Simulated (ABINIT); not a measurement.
Crystal: HfMoC2.

```
CELL_PARAMETERS angstrom
3.19142 0.00000 0.00000
0.00000 3.19142 0.00000
0.00000 0.00000 4.48516
ATOMIC_POSITIONS crystal
Hf 0.00000 0.00000 0.00000
Mo 0.50000 0.50000 0.50000
C 0.50000 0.50000 0.00000
C 0.00000 0.00000 0.50000
```

The cell comes from a database or a generator and needn't be the stable form of this composition.

| Quantity | Value |
| --- | --- |
| Program | ABINIT 10.8.3 (patched build) |
| Task | relaxation of cell and atoms |
| Functional | PBEsol |
| Potentials or basis | PseudoDojo NC SR PBEsol v0.4.1 standard |
| Cutoff | 1116 eV |
| k mesh | 5 × 5 × 4 |
| Occupations | fermi-dirac, width 0.05 eV |
| Spin | no spin polarisation |

At the start: pressure -8.0 GPa; volume 11.42 Å³/atom.

Q: Where does the relaxation end?

A: Over 5 steps the energy falls by 10.2 meV/atom and the volume is 11.10 Å³/atom (-2.8 %); space group P4/mmm (No. 123, to 0.05 Å).

Step by step:
```csv
step,energy change (eV),largest force (eV/Å),pressure (GPa),volume (Å³)
1,0.0000,0.0000,-8.01,45.68
2,-0.0383,0.0000,-1.14,44.57
3,-0.0405,0.0000,0.29,44.36
4,-0.0407,0.0000,0.14,44.38
5,-0.0407,0.0000,0.00,44.41
```

Final structure:
```xyz
4
Lattice="3.1483 0.0000 0.0000 0.0000 3.1483 0.0000 0.0000 0.0000 4.4799" Properties=species:S:1:pos:R:3 pbc="T T T"
Hf    0.0000    0.0000    0.0000
Mo    1.5742    1.5742    2.2400
C     1.5742    1.5742    0.0000
C     0.0000    0.0000    2.2400
```

Caveat: the k mesh is coarse (spacing up to 0.39 Å⁻¹), so the values aren't converged.

The PBEsol cell relaxation behind this (4 atoms in its input) took 18 min on one thread of Intel Xeon Platinum 8259CL (Skylake/Cascade Lake). The command was `abinit run.abi > log 2>&1`. The host was shared, so the time is rough.
